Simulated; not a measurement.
**BH3OTe: a spread of methods and bases**

How do the results and run time of BH3OTe respond when the settings are drawn wide?

Computed with an electronic-structure code, Gaussian basis. Level: the settings change from run to run.

### 1 The geometry

The geometry comes from an earlier relaxation with PBE0-D4 in a triple-zeta def2 set; it is a stationary point. Te takes a core potential in def2 sets; no spin-orbit term is included.

SMILES `OB[TeH]`, 6 atoms, charge 0, spin multiplicity 1.

Atoms are counted from 1 here; the program's logs count them from 0.

Bond lengths: O1–B2 1.347 Å, O1–H4 0.960 Å, B2–Te3 2.170 Å, B2–H5 1.193 Å, Te3–H6 1.653 Å. Angles: B2–O1–H4 116.4°, O1–B2–Te3 123.3°, O1–B2–H5 118.1°, Te3–B2–H5 118.6°, B2–Te3–H6 92.1°.

Geometry (Å):

```
O    -0.9939   -0.4119   -1.2061
B     0.0827   -0.2523   -0.4119
Te    0.0199    0.8052    1.4815
H    -1.8160   -0.0277   -0.8922
H     1.1206   -0.7172   -0.7712
H     1.6289    0.5399    1.7535
```

### 2 PBE-QIDH/def2-mTZVP

in.yaml reads:

```yaml
crystal:
  periodic: [false, false, false]
  atoms:
    - {symbol: O, position_ang: [-0.993929, -0.411894, -1.206112]}
    - {symbol: B, position_ang: [0.082717, -0.252302, -0.411880]}
    - {symbol: Te, position_ang: [0.019898, 0.805167, 1.481525]}
    - {symbol: H, position_ang: [-1.816030, -0.027736, -0.892178]}
    - {symbol: H, position_ang: [1.120586, -0.717174, -0.771191]}
    - {symbol: H, position_ang: [1.628857, 0.539941, 1.753537]}
basis:
  gaussian: {orbitals: def2-mTZVP}
hamiltonian: {xc: {name: PBE-QIDH}}
```

On the command line:

```console
> dft run in.yaml --threads 2 --pin off --events-out ev --progress --plain --max-ram 4352MiB
```

Output:

```text
Functional definition: PBE-QIDH
  name "PBE-QIDH"
  cite "Brémond, Sancho-García, Pérez-Jiménez & Adamo, J. Chem. Phys. 141, 031101 (2014) doi:10.1063/1.4890314"
  cite "Perdew, Burke & Ernzerhof, Phys. Rev. Lett. 77, 3865 (1996) doi:10.1103/PhysRevLett.77.3865"
  parameter a = 3^(-1/3)
  parameter c = 1/3
  exchange = (1 - a)*pbe_x + a*exact_x
  correlation = (1 - c)*pbe_c + c*(mp2_os + mp2_ss)
912 factors; integrals over basis functions are off by at most 7.7e-4 eV
mean field evaluation 1: about -10049.0729 eV, gradient 3.8e1 eV
mean field evaluation 2: about -10049.1294 eV, gradient 3.8e1 eV
mean field evaluation 4: about -10051.7396 eV, gradient 2.4e0 eV
mean field evaluation 8: about -10051.7614 eV, gradient 1.7e-1 eV
mean field evaluation 16: about -10051.7616 eV, gradient 6.2e-5 eV
mean field -10051.76157040 eV, -369.3954243835 hartree, gradient 3.8e-6 eV, S^2 0.000000; 0 other end points of the search recorded, 0 dependent functions left out
6 core orbitals not correlated: weight in the atoms' cores, before any rotation towards them, 1.000 or more for the frozen orbitals, at most 0.000 for the correlated occupied ones
reference -10051.76158170 eV, -369.3954247988 hartree; 14, 14 occupied and 68, 68 virtual orbitals, 912 factors
second order -13.51683614 eV of doubles, -0.00000000 eV of singles
Total energy: -10056.26719375 eV, -369.5610029875 hartree
```

Wall time 8.1 s (2 threads of Intel Xeon at 2.50GHz, shared host).

### 3 r2SCANh/def2-TZVPP

This run has charge -1, multiplicity 2, D3(BJ) dispersion.

Changes to in.yaml since step 2:

```diff
@@ -10,3 +10,6 @@
 basis:
-  gaussian: {orbitals: def2-mTZVP}
-hamiltonian: {xc: {name: PBE-QIDH}}
+  gaussian: {orbitals: def2-TZVPP}
+total_charge: -1
+magnetization: {spin_polarized: true, initial_magnetization: 1}
+hamiltonian: {xc: {name: r2SCANh}, dispersion: d3bj}
+output: {forces: true}
```

Launched as before.

Output, shortened:

```text
Warning: the engine holds no damping parameters fitted to this dispersion correction and functional, so the run takes those fitted to r2scanh beside the three-body term, which d3bj leaves out (hamiltonian.dispersion, under Limitations)
Functional definition: r2SCANh
  name "r2SCANh"
  cite "Bursch, Neugebauer, Ehlert & Grimme, J. Chem. Phys. 156, 134105 (2022) doi:10.1063/5.0086040"
  cite "Furness, Kaplan, Ning, Perdew & Sun, J. Phys. Chem. Lett. 11, 8208 (2020) doi:10.1021/acs.jpclett.0c02405"
  cite "Furness, Kaplan, Ning, Perdew & Sun, J. Phys. Chem. Lett. 11, 9248 (2020) doi:10.1021/acs.jpclett.0c03077"
  parent r2scan
[...]
886 factors; their error is unknown
[...]
mean field -10068.17642492 eV, -369.9986591608 hartree, gradient 1.2e-5 eV, S^2 0.756079; 3 other end points of the search recorded, 0 dependent functions left out
[...]
reference -10068.17643839 eV, -369.9986596557 hartree; 21, 20 occupied and 133, 134 virtual orbitals, 886 factors
Total energy: -10068.20646067 eV, -369.9997629541 hartree
Atom 0 at    -0.993929    -0.411894    -1.206112 Å, force     0.968760    -0.722948    -0.860965 eV/Å
Atom 1 at     0.082717    -0.252302    -0.411880 Å, force     0.071930     0.208933     0.414154 eV/Å
Atom 2 at     0.019898     0.805167     1.481525 Å, force    -3.015304     0.538907    -0.433468 eV/Å
Atom 3 at    -1.816030    -0.027736    -0.892178 Å, force    -0.725201     0.666338     0.871961 eV/Å
Atom 4 at     1.120586    -0.717174    -0.771191 Å, force     0.124298    -0.129925    -0.178438 eV/Å
Atom 5 at     1.628857     0.539941     1.753537 Å, force     2.575516    -0.561303     0.186755 eV/Å
Dipole moment:     0.102582     0.097422     0.225298 e Å
```

It took 34 s on 2 threads of Intel Xeon at 2.50GHz, shared host; peak memory 0.41 GiB.

Largest force 3.094 eV/Å, ⟨S²⟩ 0.756.

### 4 SPW92/def2-SVP

This run has charge +1, multiplicity 2.

Changes to in.yaml since step 3:

```diff
@@ -10,6 +10,5 @@
 basis:
-  gaussian: {orbitals: def2-TZVPP}
-total_charge: -1
+  gaussian: {orbitals: def2-SVP}
+total_charge: 1
 magnetization: {spin_polarized: true, initial_magnetization: 1}
-hamiltonian: {xc: {name: r2SCANh}, dispersion: d3bj}
-output: {forces: true}
+hamiltonian: {xc: {name: SPW92}}
```

The command is unchanged.

Output:

```text
Functional definition: SPW92
  name "SPW92"
  cite "Dirac, Proc. Camb. Phil. Soc. 26, 376 (1930) doi:10.1017/S0305004100016108"
  cite "Slater, Phys. Rev. 81, 385 (1951) doi:10.1103/PhysRev.81.385"
  cite "Perdew & Wang, Phys. Rev. B 45, 13244 (1992) doi:10.1103/PhysRevB.45.13244"
  exchange = slater_x
  correlation = pw_c
791 factors; their error is unknown
mean field evaluation 1: about -10001.2531 eV, gradient 6.6e1 eV
mean field evaluation 2: about -9791.8477 eV, gradient 1.6e2 eV
mean field evaluation 4: about -10018.2801 eV, gradient 2.7e1 eV
mean field evaluation 8: about -10021.9721 eV, gradient 9.0e-2 eV
mean field evaluation 16: about -10021.9573 eV, gradient 2.8e-5 eV
mean field -10021.95732976 eV, -368.3001387420 hartree, gradient 2.8e-5 eV, S^2 0.751211; 3 other end points of the search recorded, 0 dependent functions left out
reference -10021.95735664 eV, -368.3001397298 hartree; 20, 19 occupied and 49, 50 virtual orbitals, 791 factors
Total energy: -10021.95735664 eV, -368.3001397298 hartree
```

Run time: 3.1 s. Hardware: 2 threads of Intel Xeon at 2.50GHz, shared host.

⟨S²⟩ 0.751.

### 5 r2SCAN0/def2-mTZVP

This run has unrestricted orbitals.

Changes to in.yaml since step 4:

```diff
@@ -10,5 +10,4 @@
 basis:
-  gaussian: {orbitals: def2-SVP}
-total_charge: 1
-magnetization: {spin_polarized: true, initial_magnetization: 1}
-hamiltonian: {xc: {name: SPW92}}
+  gaussian: {orbitals: def2-mTZVP}
+magnetization: {spin_polarized: true, initial_magnetization: 0}
+hamiltonian: {xc: {name: r2SCAN0}}
```

Launched as before.

Output, shortened:

```text
Functional definition: r2SCAN0
  name "r2SCAN0"
  cite "Bursch, Neugebauer, Ehlert & Grimme, J. Chem. Phys. 156, 134105 (2022) doi:10.1063/5.0086040"
  cite "Furness, Kaplan, Ning, Perdew & Sun, J. Phys. Chem. Lett. 11, 8208 (2020) doi:10.1021/acs.jpclett.0c02405"
  cite "Furness, Kaplan, Ning, Perdew & Sun, J. Phys. Chem. Lett. 11, 9248 (2020) doi:10.1021/acs.jpclett.0c03077"
  parent r2scan
[...]
912 factors; integrals over basis functions are off by at most 7.7e-4 eV
[...]
mean field -10067.92337767 eV, -369.9893598457 hartree, gradient 3.2e-5 eV, S^2 0.000000; 0 other end points of the search recorded, 0 dependent functions left out
reference -10067.92338874 eV, -369.9893602525 hartree; 20, 20 occupied and 68, 68 virtual orbitals, 912 factors
Total energy: -10067.92338874 eV, -369.9893602525 hartree
```

Wall time 9.1 s (2 threads of Intel Xeon at 2.50GHz, shared host); peak memory 0.26 GiB.

⟨S²⟩ 0.000.

### 6 B3LYP/STO-3G

Set apart from the defaults: unrestricted orbitals, coordinates scaled by 0.96, relativity set to scalar.

in.yaml reads:

```yaml
crystal:
  periodic: [false, false, false]
  atoms:
    - {symbol: O, position_ang: [-0.954171, -0.395419, -1.157867]}
    - {symbol: B, position_ang: [0.079408, -0.242210, -0.395405]}
    - {symbol: Te, position_ang: [0.019102, 0.772961, 1.422264]}
    - {symbol: H, position_ang: [-1.743389, -0.026627, -0.856491]}
    - {symbol: H, position_ang: [1.075763, -0.688487, -0.740343]}
    - {symbol: H, position_ang: [1.563703, 0.518343, 1.683396]}
basis:
  gaussian: {orbitals: STO-3G}
magnetization: {spin_polarized: true, initial_magnetization: 0}
hamiltonian: {xc: {name: B3LYP}, pseudopotentials: {relativity: scalar}}
output: {forces: true}
```

Same command.

Output, shortened:

```text
Functional definition: B3LYP
  name "B3LYP"
  cite "Stephens, Devlin, Chabalowski & Frisch, J. Phys. Chem. 98, 11623 (1994) doi:10.1021/j100096a001"
  cite "Becke, Phys. Rev. A 38, 3098 (1988) doi:10.1103/PhysRevA.38.3098"
  cite "Lee, Yang & Parr, Phys. Rev. B 37, 785 (1988) doi:10.1103/PhysRevB.37.785"
  cite "Vosko, Wilk & Nusair, Can. J. Phys. 58, 1200 (1980) doi:10.1139/p80-159"
[...]
470 factors; integrals over basis functions are off by at most 4.9e-5 eV
[...]
mean field -184276.00191774 eV, -6772.0181637167 hartree, gradient 5.3e-6 eV, S^2 0.000000; 0 other end points of the search recorded, 0 dependent functions left out
[...]
reference -184276.00207877 eV, -6772.0181696343 hartree; 34, 34 occupied and 6, 6 virtual orbitals, 470 factors
Total energy: -184276.00207877 eV, -6772.0181696343 hartree
Relativity: scalar
Atom 0 at    -0.954171    -0.395419    -1.157867 Å, force     2.677833    -3.092651    -4.371033 eV/Å
Atom 1 at     0.079408    -0.242210    -0.395405 Å, force     1.522484     0.266649     1.197951 eV/Å
Atom 2 at     0.019102     0.772961     1.422264 Å, force    -0.969176     0.900483     1.183182 eV/Å
Atom 3 at    -1.743389    -0.026627    -0.856491 Å, force    -5.263645     2.452836     1.996917 eV/Å
Atom 4 at     1.075763    -0.688487    -0.740343 Å, force     0.779583    -0.384522    -0.334476 eV/Å
Atom 5 at     1.563703     0.518343     1.683396 Å, force     1.252921    -0.142795     0.327459 eV/Å
Dipole moment:    -0.143252    -0.015226    -0.094559 e Å
```

It took 4.3 s on 2 threads of Intel Xeon at 2.50GHz, shared host.

Largest force 6.141 eV/Å, dipole 0.83 D, ⟨S²⟩ 0.000.

### 7 r2SCAN0/def2-TZVP

Options: the search for lower states set to light.

in.yaml reads:

```yaml
crystal:
  periodic: [false, false, false]
  atoms:
    - {symbol: O, position_ang: [-0.993929, -0.411894, -1.206112]}
    - {symbol: B, position_ang: [0.082717, -0.252302, -0.411880]}
    - {symbol: Te, position_ang: [0.019898, 0.805167, 1.481525]}
    - {symbol: H, position_ang: [-1.816030, -0.027736, -0.892178]}
    - {symbol: H, position_ang: [1.120586, -0.717174, -0.771191]}
    - {symbol: H, position_ang: [1.628857, 0.539941, 1.753537]}
basis:
  gaussian: {orbitals: def2-TZVP}
hamiltonian: {xc: {name: r2SCAN0}}
scf: {lower_state_search: light}
```

Launched as before.

Output, shortened:

```text
Functional definition: r2SCAN0
  name "r2SCAN0"
  cite "Bursch, Neugebauer, Ehlert & Grimme, J. Chem. Phys. 156, 134105 (2022) doi:10.1063/5.0086040"
  cite "Furness, Kaplan, Ning, Perdew & Sun, J. Phys. Chem. Lett. 11, 8208 (2020) doi:10.1021/acs.jpclett.0c02405"
  cite "Furness, Kaplan, Ning, Perdew & Sun, J. Phys. Chem. Lett. 11, 9248 (2020) doi:10.1021/acs.jpclett.0c03077"
  parent r2scan
[...]
890 factors; their error is unknown
[...]
mean field -10068.33303669 eV, -370.0044145371 hartree, gradient 3.6e-5 eV, S^2 0.000000; 0 other end points of the search recorded, 0 dependent functions left out
reference -10068.33304547 eV, -370.0044148598 hartree; 20, 20 occupied and 110, 110 virtual orbitals, 890 factors
Total energy: -10068.33304547 eV, -370.0044148598 hartree
```

It took 6.5 s on 2 threads of Intel Xeon at 2.50GHz, shared host.

### 8 wB97/def2-mTZVPP

This run has multiplicity 3, restricted open-shell orbitals, high accuracy.

Changes to in.yaml since step 7:

```diff
@@ -10,4 +10,5 @@
 basis:
-  gaussian: {orbitals: def2-TZVP}
-hamiltonian: {xc: {name: r2SCAN0}}
-scf: {lower_state_search: light}
+  gaussian: {orbitals: def2-mTZVPP}
+magnetization: {spin_polarized: false, initial_magnetization: 2}
+hamiltonian: {xc: {name: wB97}}
+accuracy: high
```

Launched as before.

Output, shortened:

```text
Functional definition: wB97
  name "wB97"
  cite "Chai & Head-Gordon, J. Chem. Phys. 128, 084106 (2008) doi:10.1063/1.2834918"
  cite "Becke, J. Chem. Phys. 107, 8554 (1997) doi:10.1063/1.475007"
[...]
  # The coefficients of nought are those of the uniform gas.
[...]
      + integral(e_c_pw_opposite_spin*poly(b97_u_opposite, 1, cos1, cos2, cos3, cos4))
2011 factors; integrals over basis functions are off by at most 3.7e-9 eV
530 factors; integrals over basis functions are off by at most 2.2e-9 eV
[...]
mean field -10063.66636208 eV, -369.8329174084 hartree, gradient 2.4e-8 eV, S^2 2.000000; 7 other end points of the search recorded, 0 dependent functions left out
reference -10063.66636156 eV, -369.8329173893 hartree; 21, 19 occupied and 73, 75 virtual orbitals, 2011 factors
Total energy: -10063.66636156 eV, -369.8329173893 hartree
```

It took 94 s on 2 threads of Intel Xeon at 2.50GHz, shared host; peak memory 0.7 GiB.

### 9 wPBEh/def2-mTZVPP

Set apart from the defaults: charge +1, multiplicity 2, atoms shaken by 0.03 Å.

in.yaml reads:

```yaml
crystal:
  periodic: [false, false, false]
  atoms:
    - {symbol: O, position_ang: [-0.984399, -0.375298, -1.189818]}
    - {symbol: B, position_ang: [0.041089, -0.262373, -0.430799]}
    - {symbol: Te, position_ang: [0.017094, 0.804497, 1.539097]}
    - {symbol: H, position_ang: [-1.789038, -0.050798, -0.922017]}
    - {symbol: H, position_ang: [1.103394, -0.727260, -0.759904]}
    - {symbol: H, position_ang: [1.636117, 0.548941, 1.710739]}
basis:
  gaussian: {orbitals: def2-mTZVPP}
total_charge: 1
magnetization: {spin_polarized: true, initial_magnetization: 1}
hamiltonian: {xc: {name: wPBEh}}
output: {forces: true}
```

Launched as before.

Output, shortened:

```text
Functional definition: wPBEh
  name "wPBEh"
  cite "Heyd, Scuseria & Ernzerhof, J. Chem. Phys. 118, 8207 (2003) doi:10.1063/1.1564060"
  cite "Krukau, Vydrov, Izmaylov & Scuseria, J. Chem. Phys. 125, 224106 (2006) doi:10.1063/1.2404663"
  cite "Heyd & Scuseria, J. Chem. Phys. 120, 7274 (2004) doi:10.1063/1.1668634"
  cite "Ernzerhof & Perdew, J. Chem. Phys. 109, 3313 (1998) doi:10.1063/1.476928"
  cite "Perdew, Burke & Ernzerhof, Phys. Rev. Lett. 77, 3865 (1996) doi:10.1103/PhysRevLett.77.3865"
  parent pbe
[...]
949 factors; integrals over basis functions are off by at most 1.1e-3 eV
79 factors; integrals over basis functions are off by at most 3.9e-7 eV
[...]
mean field -10056.30385950 eV, -369.5623504289 hartree, gradient 6.6e-5 eV, S^2 0.753481; 2 other end points of the search recorded, 0 dependent functions left out
[...]
reference -10056.30389787 eV, -369.5623518391 hartree; 20, 19 occupied and 74, 75 virtual orbitals, 949 factors
Total energy: -10056.30389787 eV, -369.5623518391 hartree
Atom 0 at    -0.984399    -0.375298    -1.189818 Å, force     1.431497    -1.156716    -1.529166 eV/Å
Atom 1 at     0.041089    -0.262373    -0.430799 Å, force     2.247368    -0.721115    -0.266375 eV/Å
Atom 2 at     0.017094     0.804497     1.539097 Å, force    -0.286627     0.436013     0.727656 eV/Å
Atom 3 at    -1.789038    -0.050798    -0.922017 Å, force    -3.364156     1.212831     0.700150 eV/Å
Atom 4 at     1.103394    -0.727260    -0.759904 Å, force    -0.300770     0.261854     0.321988 eV/Å
Atom 5 at     1.636117     0.548941     1.710739 Å, force     0.272688    -0.032868     0.045746 eV/Å
Dipole moment:    -0.101794     0.021062     0.004035 e Å
```

Run time: 15 s. Hardware: 2 threads of Intel Xeon at 2.50GHz, shared host.

Largest force 3.644 eV/Å, ⟨S²⟩ 0.753.

### 10 The runs in one table

| level | charge | multiplicity | geometry | functions | energy (eV) | time |
| --- | --- | --- | --- | --- | --- | --- |
| PBE-QIDH/def2-mTZVP | 0 | 1 | relaxed | 88 | -10056.267 | 8.1 s |
| r2SCANh/def2-TZVPP | -1 | 2 | relaxed | 154 | -10068.206 | 34 s |
| SPW92/def2-SVP | 1 | 2 | relaxed | 69 | -10021.957 | 3.1 s |
| r2SCAN0/def2-mTZVP | 0 | 1 | relaxed | 88 | -10067.923 | 9.1 s |
| B3LYP/STO-3G | 0 | 1 | scaled | 40 | -184276.002 | 4.3 s |
| r2SCAN0/def2-TZVP | 0 | 1 | relaxed | 130 | -10068.333 | 6.5 s |
| wB97/def2-mTZVPP | 0 | 3 | relaxed | 94 | -10063.666 | 94 s |
| wPBEh/def2-mTZVPP | 1 | 2 | shaken | 94 | -10056.304 | 15 s |

### 11 Outcome

| quantity | value |
| --- | --- |
| runs | 8 |
| quickest | SPW92/def2-SVP, 3.1 s |
| slowest | wB97/def2-mTZVPP, 94 s |
| spread of total energies, same state and geometry | 12.1 eV |

**Reading.** Run time spans a factor of 30, from SPW92/def2-SVP to wB97/def2-mTZVPP. The jobs differ in tasks and options as well as level. 
